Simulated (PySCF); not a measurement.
# VCl3O: electronic structure in real space, part 4 of 4

For VCl3O, the scripts below compute its lowest excited states, analyse its density (charges, bond critical points, surface potential), pull one bond apart with RHF, UHF and CASSCF, see where an electron leaves and enters and localise its valence orbitals.

PySCF 2.14.0; Gaussian basis, gas phase. The steps go on from the part before.

### Step 8. Removing and adding an electron (BP86/def2-svpd)

Input file input.py:

```python
import numpy as np
from pyscf import gto, scf, dft
from pyscf.scf import atom_ks, atom_hf
from scipy.linalg import block_diag

def solve(mol, dm0=None, hcore=None):
    mf = (dft.UKS if mol.spin else dft.RKS)(mol, xc='bp86')
    mf.grids.level = 3
    mf = mf.density_fit(auxbasis='def2-universal-jkfit')
    mf.conv_tol, mf.max_cycle = 1e-8, 80
    if hcore is not None:
        mf.get_hcore = lambda *args: hcore
    mf.kernel(dm0)
    if not mf.converged:
        mf = mf.newton().run(mf.mo_coeff, mf.mo_occ, max_cycle=30)
    assert mf.converged, 'SCF not converged'
    return mf

mol = gto.M(atom='''
O     -0.00388     0.00002    -1.80008
V     -0.00042    -0.00003    -0.28151
Cl     0.96043    -1.61802     0.40852
Cl     0.92223     1.64010     0.40855
Cl    -1.88028    -0.02204     0.41089
''', basis='def2-svpd', charge=0, spin=0, verbose=4)
mf = solve(mol)
out = dict(e0=mf.e_tot, dm0=mf.make_rdm1(), c=mf.mo_coeff, occ=mf.mo_occ, eps=mf.mo_energy)
for name, dq, spin in [('cation', 1, 1), ('anion', -1, 1)]:
    ion = mol.copy().set(charge=mol.charge + dq, spin=spin).build()
    mi = solve(ion)
    if spin and dq > 0 and mol.nao < 130:
        c, _, stable, _ = mi.stability(return_status=True)
        if not stable:
            mi = solve(ion, mi.make_rdm1(c, mi.mo_occ))
    print(name, 'vertical energy change / eV', (mi.e_tot - mf.e_tot) * 27.211386)
    out.update({'e_' + name: mi.e_tot, 'dm_' + name: mi.make_rdm1(), 's2_' + name: mi.spin_square()[0], 'eps_' + name: mi.mo_energy, 'occ_' + name: mi.mo_occ})
# spherically averaged free atoms, for the promolecule
atm = atom_ks.get_atm_nrks(mol, xc='bp86')
pro = block_diag(*[(atm[a[0]][2] * atm[a[0]][3]) @ atm[a[0]][2].T for a in mol._atom])
np.savez('result.npz', pro=pro, **out)
```

Command:

```sh
$ OMP_NUM_THREADS=1 python input.py
```

The log of the run:

```text
[ENV] PYSCF_TMPDIR <dir>
[ENV] PYSCF_MAX_MEMORY 1650
[INPUT] verbose = 4
[INPUT] num. atoms = 5
[INPUT] num. electrons = 82
[INPUT] charge = 0
[INPUT] spin (= nelec alpha-beta = 2S) = 0
[INPUT] symmetry False subgroup None
[INPUT] Mole.unit = angstrom
[INPUT] Symbol           X                Y                Z      unit          X                Y                Z       unit  Magmom
[INPUT]  1 O     -0.003880000000   0.000020000000  -1.800080000000 AA   -0.007332137363   0.000037794522  -3.401658202307 Bohr   0.0
[INPUT]  2 V     -0.000420000000  -0.000030000000  -0.281510000000 AA   -0.000793684972  -0.000056691784  -0.531976801326 Bohr   0.0
[INPUT]  3 Cl     0.960430000000  -1.618020000000   0.408520000000 AA    1.814949661816  -3.057614664069   0.771990916407 Bohr   0.0
[INPUT]  4 Cl     0.922230000000   1.640100000000   0.408550000000 AA    1.742762123858   3.099339816899   0.772047608191 Bohr   0.0
[INPUT]  5 Cl    -1.880280000000  -0.022040000000   0.410890000000 AA   -3.553214237497  -0.041649563785   0.776469567323 Bohr   0.0

nuclear repulsion = 589.065751119089
number of shells = 54
number of NR pGTOs = 244
number of NR cGTOs = 138
basis = def2-svpd
ecp = {}

******** <class 'pyscf.df.df_jk.DFRKS'> ********
method = DFRKS
initial guess = minao
damping factor = 0
level_shift factor = 0
DIIS = <class 'pyscf.scf.diis.CDIIS'>
diis_start_cycle = 1
diis_space = 8
diis_damp = 0
SCF conv_tol = 1e-08
SCF conv_tol_grad = None
SCF max_cycles = 80
direct_scf = False
XC library pyscf.dft.libxc version 7.0.0
    S. Lehtola, C. Steigemann, M. J.T. Oliveira, and M. A.L. Marques.,  SoftwareX 7, 1–5 (2018)
XC functionals = bp86
    A. D. Becke.,  Phys. Rev. A 38, 3098 (1988)
    J. P. Perdew.,  Phys. Rev. B 33, 8822 (1986)
radial grids:
    Treutler-Ahlrichs [JCP 102, 346 (1995); DOI:10.1063/1.469408] (M4) radial grids

becke partition: Becke, JCP 88, 2547 (1988); DOI:10.1063/1.454033
pruning grids: <function nwchem_prune at 0x7c91aa78b600>
grids dens level: 3
symmetrized grids: False
atomic radii adjust function: <function treutler_atomic_radii_adjust at 0x7c91aa78bba0>
small_rho_cutoff = 0
Set gradient conv threshold to 0.0001
Initial guess from minao.
tot grids = 91632
init E= -2400.30026755619
[... the frontier-level lines of each cycle are left out ...]
cycle= 1 E= -2399.36991105475  delta_E= 0.93  |g|= 1.23  |ddm|=  4.1
cycle= 2 E= -2393.74662243507  delta_E= 5.62  |g|= 3.96  |ddm|= 21.8
cycle= 3 E= -2399.61256310545  delta_E= -5.87  |g|= 0.746  |ddm|= 21.8
cycle= 4 E= -2398.28144514683  delta_E= 1.33  |g|= 3.15  |ddm|= 1.64
cycle= 5 E= -2399.66191189937  delta_E= -1.38  |g|= 0.59  |ddm|= 1.02
cycle= 6 E= -2399.71735844455  delta_E= -0.0554  |g|= 0.139  |ddm|= 0.233
cycle= 7 E= -2399.72038584143  delta_E= -0.00303  |g|= 0.0452  |ddm|= 0.0542
cycle= 8 E= -2399.72073913032  delta_E= -0.000353  |g|= 0.00826  |ddm|= 0.0221
cycle= 9 E= -2399.72074987205  delta_E= -1.07e-05  |g|= 0.00249  |ddm|= 0.00449
cycle= 10 E= -2399.72075029398  delta_E= -4.22e-07  |g|= 0.00167  |ddm|= 0.00301
cycle= 11 E= -2399.72075108752  delta_E= -7.94e-07  |g|= 0.000185  |ddm|= 0.00192
cycle= 12 E= -2399.72075109439  delta_E= -6.86e-09  |g|= 4.67e-05  |ddm|= 0.000191
Extra cycle  E= -2399.72075108315  delta_E= 1.12e-08  |g|= 0.000233  |ddm|= 0.000198
converged SCF energy = -2399.72075108315

******** <class 'pyscf.df.df_jk.DFUKS'> ********
method = DFUKS
initial guess = minao
damping factor = 0
level_shift factor = 0
DIIS = <class 'pyscf.scf.diis.CDIIS'>
diis_start_cycle = 1
diis_space = 8
diis_damp = 0
SCF conv_tol = 1e-08
SCF conv_tol_grad = None
SCF max_cycles = 80
direct_scf = False
number electrons alpha = 41  beta = 40
XC library pyscf.dft.libxc version 7.0.0
    S. Lehtola, C. Steigemann, M. J.T. Oliveira, and M. A.L. Marques.,  SoftwareX 7, 1–5 (2018)
XC functionals = bp86
    A. D. Becke.,  Phys. Rev. A 38, 3098 (1988)
    J. P. Perdew.,  Phys. Rev. B 33, 8822 (1986)
radial grids:
    Treutler-Ahlrichs [JCP 102, 346 (1995); DOI:10.1063/1.469408] (M4) radial grids

becke partition: Becke, JCP 88, 2547 (1988); DOI:10.1063/1.454033
pruning grids: <function nwchem_prune at 0x7c91aa78b600>
grids dens level: 3
symmetrized grids: False
atomic radii adjust function: <function treutler_atomic_radii_adjust at 0x7c91aa78bba0>
small_rho_cutoff = 0
Set gradient conv threshold to 0.0001
tot grids = 91632
init E= -2400.30026755619


cycle= 1 E= -2398.91674792394  delta_E= 1.38  |g|= 0.903  |ddm|= 2.95


cycle= 2 E= -2394.36553713924  delta_E= 4.55  |g|= 2.76  |ddm|= 2.73



cycle= 3 E= -2398.79307491008  delta_E= -4.43  |g|= 1.04  |ddm|= 2.15
cycle= 4 E= -2398.28333614838  delta_E= 0.51  |g|= 1.82  |ddm|=  1.7
cycle= 5 E= -2399.03240602922  delta_E= -0.749  |g|= 0.899  |ddm|= 1.05
cycle= 6 E= -2398.86260386117  delta_E= 0.17  |g|= 0.948  |ddm|=  1.2
cycle= 7 E= -2399.16555115815  delta_E= -0.303  |g|= 0.56  |ddm|= 0.688
...
cycle= 6 E= -2399.78430882087  delta_E= -0.0737  |g|= 0.0916  |ddm|= 0.509
cycle= 7 E= -2399.78720338359  delta_E= -0.00289  |g|= 0.0402  |ddm|= 0.104
cycle= 8 E= -2399.78787293579  delta_E= -0.00067  |g|= 0.0122  |ddm|= 0.0471
cycle= 9 E= -2399.78793744856  delta_E= -6.45e-05  |g|= 0.0045  |ddm|= 0.0184
cycle= 10 E= -2399.7879488694  delta_E= -1.14e-05  |g|= 0.00105  |ddm|= 0.00734
cycle= 11 E= -2399.78794938564  delta_E= -5.16e-07  |g|= 0.000556  |ddm|= 0.00229
cycle= 12 E= -2399.7879495405  delta_E= -1.55e-07  |g|= 0.000172  |ddm|= 0.000968
cycle= 13 E= -2399.78794953695  delta_E= 3.55e-09  |g|= 0.000198  |ddm|= 0.000391
cycle= 14 E= -2399.78794955774  delta_E= -2.08e-08  |g|= 4.2e-05  |ddm|= 0.000226
cycle= 15 E= -2399.78794955871  delta_E= -9.72e-10  |g|= 1.55e-05  |ddm|= 0.000109
Extra cycle  E= -2399.78794955833  delta_E= 3.87e-10  |g|= 4.07e-05  |ddm|= 9.35e-05
converged SCF energy = -2399.78794955833  <S^2> = 0.75323171  2S+1 = 2.0032291
anion vertical energy change / eV -1.828563646803029
Spherically averaged atomic KS for {'O', 'V', 'Cl'}

******** <class 'pyscf.scf.atom_ks.AtomSphAverageRKS'> ********
method = AtomSphAverageRKS
initial guess = vsap
damping factor = 0
level_shift factor = 0
diis_start_cycle = 1
diis_space = 12
SCF conv_tol = 1e-09
SCF conv_tol_grad = None
SCF max_cycles = 50
direct_scf = True
direct_scf_tol = 1e-13
XC library pyscf.dft.libxc version 7.0.0
    S. Lehtola, C. Steigemann, M. J.T. Oliveira, and M. A.L. Marques.,  SoftwareX 7, 1–5 (2018)
XC functionals = bp86
    A. D. Becke.,  Phys. Rev. A 38, 3098 (1988)
    J. P. Perdew.,  Phys. Rev. B 33, 8822 (1986)
radial grids:
    Treutler-Ahlrichs [JCP 102, 346 (1995); DOI:10.1063/1.469408] (M4) radial grids

becke partition: Becke, JCP 88, 2547 (1988); DOI:10.1063/1.454033
pruning grids: <function nwchem_prune at 0x7c91aa78b600>
grids dens level: 3
symmetrized grids: False
atomic radii adjust function: <function treutler_atomic_radii_adjust at 0x7c91aa78bba0>
User specified grid scheme (100, 434)
small_rho_cutoff = 0
Set gradient conv threshold to 3.16228e-05
tot grids = 24752
init E= 514.138346849904
cycle= 1 E= 514.138597540273  delta_E= 0.000251  |g|=    0  |ddm|= 0.202
cycle= 2 E= 514.140161005811  delta_E= 0.00156  |g|=    0  |ddm|= 0.201
cycle= 3 E= 514.133945954731  delta_E= -0.00622  |g|=    0  |ddm|= 0.0997
cycle= 4 E= 514.133952011381  delta_E= 6.06e-06  |g|=    0  |ddm|= 0.014
cycle= 5 E= 514.133922848876  delta_E= -2.92e-05  |g|=    0  |ddm|= 0.00698
cycle= 6 E= 514.133922872566  delta_E= 2.37e-08  |g|=    0  |ddm|= 0.000865
cycle= 7 E= 514.133922760236  delta_E= -1.12e-07  |g|=    0  |ddm|= 0.000433
cycle= 8 E= 514.133922760328  delta_E= 9.27e-11  |g|=    0  |ddm|= 5.42e-05
Extra cycle  E= 514.133922760446  delta_E= 1.17e-10  |g|=    0  |ddm|= 6.09e-05
Atomic HF for atom  O  converged. SCF energy = 514.133922760446

******** <class 'pyscf.scf.atom_ks.AtomSphAverageRKS'> ********
method = AtomSphAverageRKS
initial guess = vsap
damping factor = 0
level_shift factor = 0
diis_start_cycle = 1
diis_space = 12
SCF conv_tol = 1e-09
SCF conv_tol_grad = None
SCF max_cycles = 50
direct_scf = True
direct_scf_tol = 1e-13
XC library pyscf.dft.libxc version 7.0.0
    S. Lehtola, C. Steigemann, M. J.T. Oliveira, and M. A.L. Marques.,  SoftwareX 7, 1–5 (2018)
XC functionals = bp86
    A. D. Becke.,  Phys. Rev. A 38, 3098 (1988)
    J. P. Perdew.,  Phys. Rev. B 33, 8822 (1986)
radial grids:
    Treutler-Ahlrichs [JCP 102, 346 (1995); DOI:10.1063/1.469408] (M4) radial grids

becke partition: Becke, JCP 88, 2547 (1988); DOI:10.1063/1.454033
pruning grids: <function nwchem_prune at 0x7c91aa78b600>
grids dens level: 3
symmetrized grids: False
atomic radii adjust function: <function treutler_atomic_radii_adjust at 0x7c91aa78bba0>
User specified grid scheme (100, 434)
small_rho_cutoff = 0
Set gradient conv threshold to 3.16228e-05
tot grids = 23144
init E= -354.534990778737
cycle= 1 E= -354.631251342376  delta_E= -0.0963  |g|=    0  |ddm|= 3.73
cycle= 2 E= -354.648989899561  delta_E= -0.0177  |g|=    0  |ddm|= 2.23
cycle= 3 E= -354.716670861322  delta_E= -0.0677  |g|=    0  |ddm|= 0.911
cycle= 4 E= -354.716832349607  delta_E= -0.000161  |g|=    0  |ddm|= 0.184
cycle= 5 E= -354.71722542731  delta_E= -0.000393  |g|=    0  |ddm|= 0.0777
cycle= 6 E= -354.717226535598  delta_E= -1.11e-06  |g|=    0  |ddm|= 0.0123
cycle= 7 E= -354.717229195421  delta_E= -2.66e-06  |g|=    0  |ddm|= 0.00633
cycle= 8 E= -354.717229202455  delta_E= -7.03e-09  |g|=    0  |ddm|= 0.00102
cycle= 9 E= -354.717229219288  delta_E= -1.68e-08  |g|=    0  |ddm|= 0.000505
cycle= 10 E= -354.717229219332  delta_E= -4.41e-11  |g|=    0  |ddm|= 8.01e-05
Extra cycle  E= -354.717229219364  delta_E= -3.14e-11  |g|=    0  |ddm|= 6.75e-05
Atomic HF for atom  V  converged. SCF energy = -354.717229219364

******** <class 'pyscf.scf.atom_ks.AtomSphAverageRKS'> ********
method = AtomSphAverageRKS
initial guess = vsap
damping factor = 0
level_shift factor = 0
diis_start_cycle = 1
diis_space = 12
SCF conv_tol = 1e-09
SCF conv_tol_grad = None
SCF max_cycles = 50
direct_scf = True
direct_scf_tol = 1e-13
XC library pyscf.dft.libxc version 7.0.0
    S. Lehtola, C. Steigemann, M. J.T. Oliveira, and M. A.L. Marques.,  SoftwareX 7, 1–5 (2018)
XC functionals = bp86
    A. D. Becke.,  Phys. Rev. A 38, 3098 (1988)
    J. P. Perdew.,  Phys. Rev. B 33, 8822 (1986)
radial grids:
    Treutler-Ahlrichs [JCP 102, 346 (1995); DOI:10.1063/1.469408] (M4) radial grids

becke partition: Becke, JCP 88, 2547 (1988); DOI:10.1063/1.454033
pruning grids: <function nwchem_prune at 0x7c91aa78b600>
grids dens level: 3
symmetrized grids: False
atomic radii adjust function: <function treutler_atomic_radii_adjust at 0x7c91aa78bba0>
User specified grid scheme (100, 434)
small_rho_cutoff = 0
Set gradient conv threshold to 3.16228e-05
tot grids = 23744
init E= 129.038248021444
cycle= 1 E= 129.036885473393  delta_E= -0.00136  |g|=    0  |ddm|= 0.199
cycle= 2 E= 129.036526308641  delta_E= -0.000359  |g|=    0  |ddm|= 0.169
cycle= 3 E= 129.035556953492  delta_E= -0.000969  |g|=    0  |ddm|= 0.0833
cycle= 4 E= 129.035555014773  delta_E= -1.94e-06  |g|=    0  |ddm|= 0.0121
cycle= 5 E= 129.035549877266  delta_E= -5.14e-06  |g|=    0  |ddm|= 0.00611
cycle= 6 E= 129.035549866675  delta_E= -1.06e-08  |g|=    0  |ddm|= 0.000905
cycle= 7 E= 129.035549838566  delta_E= -2.81e-08  |g|=    0  |ddm|= 0.000388
cycle= 8 E= 129.035549838601  delta_E= 3.49e-11  |g|=    0  |ddm|= 5.9e-05
Extra cycle  E= 129.035549838557  delta_E= -4.35e-11  |g|=    0  |ddm|= 5.8e-05
Atomic HF for atom  Cl  converged. SCF energy = 129.035549838557
```

Wall time 4.9 min (1 thread of Intel Xeon 6975P-C (Granite Rapids), shared host); peak memory 0.58 GiB.

### Step 9. Localised orbitals (PBE0/def2-tzvp)

Input file input.py:

```python
import numpy as np
from pyscf import gto, scf, dft, lo
from pyscf.data.elements import chemcore

def solve(mol, dm0=None, hcore=None):
    mf = (dft.UKS if mol.spin else dft.RKS)(mol, xc='pbe0')
    mf.grids.level = 3
    mf = mf.density_fit(auxbasis='def2-universal-jkfit')
    mf.conv_tol, mf.max_cycle = 1e-8, 80
    if hcore is not None:
        mf.get_hcore = lambda *args: hcore
    mf.kernel(dm0)
    if not mf.converged:
        mf = mf.newton().run(mf.mo_coeff, mf.mo_occ, max_cycle=30)
    assert mf.converged, 'SCF not converged'
    return mf

mol = gto.M(atom='''
O     -0.00388     0.00002    -1.80008
V     -0.00042    -0.00003    -0.28151
Cl     0.96043    -1.61802     0.40852
Cl     0.92223     1.64010     0.40855
Cl    -1.88028    -0.02204     0.41089
''', basis='def2-tzvp', charge=0, spin=0, verbose=4)
mf = solve(mol)
occ_all = mf.mo_coeff[:, mf.mo_occ > 0]
occ = occ_all[:, chemcore(mol):]
loc = lo.ibo.ibo(mol, occ, iaos=lo.iao.iao(mol, occ_all))
fock, s = mf.get_fock(), mf.get_ovlp()
ortho = lo.orth_ao(mol, 'meta_lowdin')
ortho = lo.vec_lowdin(lo.iao.iao(mol, occ_all), s)
labels = lo.iao.reference_mol(mol).ao_labels(fmt=None)
vir = lo.vvo.livvo(mol, occ_all, mf.mo_coeff[:, mf.mo_occ == 0])
both = np.hstack([loc, vir])
p = (ortho.T @ s @ both) ** 2
pop = np.array([p[[l[0] == a for l in labels]].sum(0) for a in range(mol.natm)])
spd = np.array([[p[[l[0] == a and l[2][-1] == k for l in labels]].sum(0) for k in 'spd'] for a in range(mol.natm)])
eps = np.einsum('pi,pq,qi->i', both, fock, both)
for i in np.argsort(eps):
    top = np.argsort(-pop[:, i])[:3]
    print('%3d %s %9.4f Eh ' % (i + 1, 'occ' if i < loc.shape[1] else 'vir', eps[i]), '  '.join('%s%d %.3f' % (mol.atom_symbol(a), a + 1, pop[a, i]) for a in top))
np.savez('result.npz', c=both, nocc=loc.shape[1], pop=pop, spd=spd, eps=eps, e=mf.e_tot)
```

Command:

```sh
$ OMP_NUM_THREADS=1 python input.py
```

The log of the run:

```text
[ENV] PYSCF_TMPDIR <dir>
[ENV] PYSCF_MAX_MEMORY 1650
[INPUT] verbose = 4
[INPUT] num. atoms = 5
[INPUT] num. electrons = 82
[INPUT] charge = 0
[INPUT] spin (= nelec alpha-beta = 2S) = 0
[INPUT] symmetry False subgroup None
[INPUT] Mole.unit = angstrom
[INPUT] Symbol           X                Y                Z      unit          X                Y                Z       unit  Magmom
[INPUT]  1 O     -0.003880000000   0.000020000000  -1.800080000000 AA   -0.007332137363   0.000037794522  -3.401658202307 Bohr   0.0
[INPUT]  2 V     -0.000420000000  -0.000030000000  -0.281510000000 AA   -0.000793684972  -0.000056691784  -0.531976801326 Bohr   0.0
[INPUT]  3 Cl     0.960430000000  -1.618020000000   0.408520000000 AA    1.814949661816  -3.057614664069   0.771990916407 Bohr   0.0
[INPUT]  4 Cl     0.922230000000   1.640100000000   0.408550000000 AA    1.742762123858   3.099339816899   0.772047608191 Bohr   0.0
[INPUT]  5 Cl    -1.880280000000  -0.022040000000   0.410890000000 AA   -3.553214237497  -0.041649563785   0.776469567323 Bohr   0.0

nuclear repulsion = 589.065751119089
number of shells = 65
number of NR pGTOs = 327
number of NR cGTOs = 187
basis = def2-tzvp
ecp = {}

******** <class 'pyscf.df.df_jk.DFRKS'> ********
method = DFRKS
initial guess = minao
damping factor = 0
level_shift factor = 0
DIIS = <class 'pyscf.scf.diis.CDIIS'>
diis_start_cycle = 1
diis_space = 8
diis_damp = 0
SCF conv_tol = 1e-08
SCF conv_tol_grad = None
SCF max_cycles = 80
direct_scf = False
XC library pyscf.dft.libxc version 7.0.0
    S. Lehtola, C. Steigemann, M. J.T. Oliveira, and M. A.L. Marques.,  SoftwareX 7, 1–5 (2018)
XC functionals = pbe0
    C. Adamo and V. Barone.,  J. Chem. Phys. 110, 6158 (1999)
    M. Ernzerhof and G. E. Scuseria.,  J. Chem. Phys. 110, 5029 (1999)
radial grids:
    Treutler-Ahlrichs [JCP 102, 346 (1995); DOI:10.1063/1.469408] (M4) radial grids

becke partition: Becke, JCP 88, 2547 (1988); DOI:10.1063/1.454033
pruning grids: <function nwchem_prune at 0x71838858b600>
grids dens level: 3
symmetrized grids: False
atomic radii adjust function: <function treutler_atomic_radii_adjust at 0x71838858bba0>
small_rho_cutoff = 0
Set gradient conv threshold to 0.0001
[... 1 set-up line as earlier in the session ...]
tot grids = 91632
******** <class 'pyscf.df.df.DF'> ********
auxbasis = def2-universal-jkfit
init E= -2399.91059917152
  HOMO = -0.406364313620216  LUMO = -0.245756639177096  gap/eV = 4.37036
cycle= 1 E= -2399.14635184028  delta_E= 0.764  |g|= 0.977  |ddm|= 2.54
  HOMO = -0.221495532232939  LUMO = -0.139584358554217  gap/eV = 2.22892
cycle= 2 E= -2396.00246770415  delta_E= 3.14  |g|= 4.34  |ddm|= 1.97
  HOMO = -0.294728690550381  LUMO = -0.0493510551684686  gap/eV = 6.67707
cycle= 3 E= -2399.1803108302  delta_E= -3.18  |g|= 0.855  |ddm|= 1.56
  HOMO = -0.343913885677992  LUMO = -0.164246875140882  gap/eV = 4.88899
cycle= 4 E= -2399.27769863441  delta_E= -0.0974  |g|= 0.552  |ddm|= 0.666
  HOMO = -0.359895279834008  LUMO = -0.145029905556795  gap/eV = 5.84678
cycle= 5 E= -2399.33061581588  delta_E= -0.0529  |g|= 0.114  |ddm|= 0.269
  HOMO = -0.354580698156831  LUMO = -0.136762339434098  gap/eV = 5.92714
cycle= 6 E= -2399.33282370428  delta_E= -0.00221  |g|= 0.0233  |ddm|= 0.0532
  HOMO = -0.354944090186298  LUMO = -0.136144020032929  gap/eV = 5.95385
cycle= 7 E= -2399.33290946483  delta_E= -8.58e-05  |g|= 0.00781  |ddm|= 0.0116
  HOMO = -0.355335491543942  LUMO = -0.136233411906787  gap/eV = 5.96207
cycle= 8 E= -2399.33292015201  delta_E= -1.07e-05  |g|= 0.000902  |ddm|= 0.00436
  HOMO = -0.355361669777817  LUMO = -0.136220194103892  gap/eV = 5.96314
cycle= 9 E= -2399.33292028463  delta_E= -1.33e-07  |g|= 0.000372  |ddm|= 0.000642
  HOMO = -0.355361365080959  LUMO = -0.136235180081514  gap/eV = 5.96273
cycle= 10 E= -2399.33292032103  delta_E= -3.64e-08  |g|= 0.0001  |ddm|= 0.000265
  HOMO = -0.355364862123092  LUMO = -0.136233999613999  gap/eV = 5.96285
cycle= 11 E= -2399.33292032391  delta_E= -2.88e-09  |g|= 3.26e-05  |ddm|= 9.89e-05
  HOMO = -0.355362235627007  LUMO = -0.136234509182321  gap/eV = 5.96277
Extra cycle  E= -2399.33292032379  delta_E= 1.24e-10  |g|= 4.56e-05  |ddm|= 6.74e-05
converged SCF energy = -2399.33292032379
 Iterative localization: IB/P4/2x2, 10 iter; Final gradient 1.90e-09

WARNING: Iterative localization failed to converge!
         IB/P4/2x2, 200 iter; Final gradient 4.49e-08
  1 occ   -2.6215 Eh  V2 1.000  O1 0.000  Cl5 0.000
  2 occ   -1.8118 Eh  V2 1.000  O1 0.000  Cl5 0.000
  4 occ   -1.7806 Eh  V2 1.000  Cl4 0.000  Cl3 0.000
  3 occ   -1.7806 Eh  V2 1.000  Cl5 0.000  Cl3 0.000
  5 occ   -0.8287 Eh  O1 0.972  V2 0.026  Cl3 0.001
  7 occ   -0.7396 Eh  Cl5 0.985  V2 0.014  Cl4 0.001
  6 occ   -0.7395 Eh  Cl3 0.985  V2 0.014  Cl5 0.001
  8 occ   -0.7395 Eh  Cl4 0.985  V2 0.014  Cl5 0.001
 14 occ   -0.7051 Eh  O1 0.663  V2 0.335  Cl5 0.001
 12 occ   -0.5943 Eh  Cl5 0.787  V2 0.205  O1 0.006
 13 occ   -0.5940 Eh  Cl3 0.787  V2 0.205  O1 0.006
 11 occ   -0.5939 Eh  Cl4 0.787  V2 0.205  O1 0.006
  9 occ   -0.4321 Eh  O1 0.750  V2 0.244  Cl5 0.003
 10 occ   -0.4320 Eh  O1 0.751  V2 0.244  Cl3 0.003
 18 occ   -0.3955 Eh  Cl5 0.896  V2 0.096  Cl4 0.003
 15 occ   -0.3953 Eh  Cl3 0.896  V2 0.096  Cl5 0.003
 16 occ   -0.3953 Eh  Cl4 0.896  V2 0.096  Cl5 0.003
 19 occ   -0.3899 Eh  Cl5 0.943  V2 0.047  O1 0.009
 17 occ   -0.3897 Eh  Cl3 0.943  V2 0.047  O1 0.009
 20 occ   -0.3897 Eh  Cl4 0.943  V2 0.047  O1 0.009
 22 vir   -0.1186 Eh  V2 0.707  Cl4 0.090  Cl5 0.085
 24 vir   -0.1186 Eh  V2 0.707  Cl3 0.096  Cl5 0.075
 23 vir   -0.0555 Eh  V2 0.619  O1 0.182  Cl4 0.113
 26 vir   -0.0555 Eh  V2 0.619  O1 0.181  Cl3 0.128
 25 vir    0.0065 Eh  V2 0.582  O1 0.304  Cl5 0.039
 21 vir    0.0971 Eh  V2 0.827  Cl5 0.044  Cl4 0.044
```

Wall time 12 s (1 thread of Intel Xeon 6975P-C (Granite Rapids), shared host); peak memory 0.72 GiB.

### Step 10. What the saved matrices give

Intrinsic bond orbitals (IBO), occupied:

- lone pair on O1 (s-type) (O1 97 %; −22.6 eV)
- lone pair on Cl5 (s-type) (Cl5 98 %; −20.1 eV)
- lone pair on Cl3 (s-type) (Cl3 98 %; −20.1 eV)
- lone pair on Cl4 (s-type) (Cl4 98 %; −20.1 eV)
- σ bond O1–V2 (O1 66 %, V2 34 %; −19.2 eV)
- σ bond Cl5–V2 (Cl5 79 %, V2 20 %; −16.2 eV)
- σ bond Cl3–V2 (Cl3 79 %, V2 20 %; −16.2 eV)
- σ bond Cl4–V2 (Cl4 79 %, V2 20 %; −16.2 eV)
- π bond O1–V2 (O1 75 %, V2 24 %; −11.8 eV)
- π bond O1–V2 (O1 75 %, V2 24 %; −11.8 eV)
- lone pair on Cl5 (p-type) (Cl5 90 %, V2 10 %; −10.8 eV)
- lone pair on Cl3 (p-type) (Cl3 90 %, V2 10 %; −10.8 eV)
- lone pair on Cl4 (p-type) (Cl4 90 %, V2 10 %; −10.8 eV)
- lone pair on Cl5 (p-type) (Cl5 94 %, V2 5 %; −10.6 eV)
- lone pair on Cl3 (p-type) (Cl3 94 %, V2 5 %; −10.6 eV)
- lone pair on Cl4 (p-type) (Cl4 94 %, V2 5 %; −10.6 eV)

### Step 11. Outcome

What follows sums up all 4 parts.

```
                                                 quantity            value
          lowest singlet excitation (BHandHLYP/def2-svpd)          4.49 eV
                           dipole moment (BP86/def2-tzvp)           0.94 D
                              HOMO, LUMO (BP86/def2-tzvp)  -8.33, -4.62 eV
localised occupied orbitals above −45 eV (PBE0/def2-tzvp)               16
```

In words: At BP86/def2-tzvp: The highest Hirshfeld charge is on V2 (+0.34 e), the lowest on O1 (−0.22 e). All values hold at the given geometry, in the gas phase.
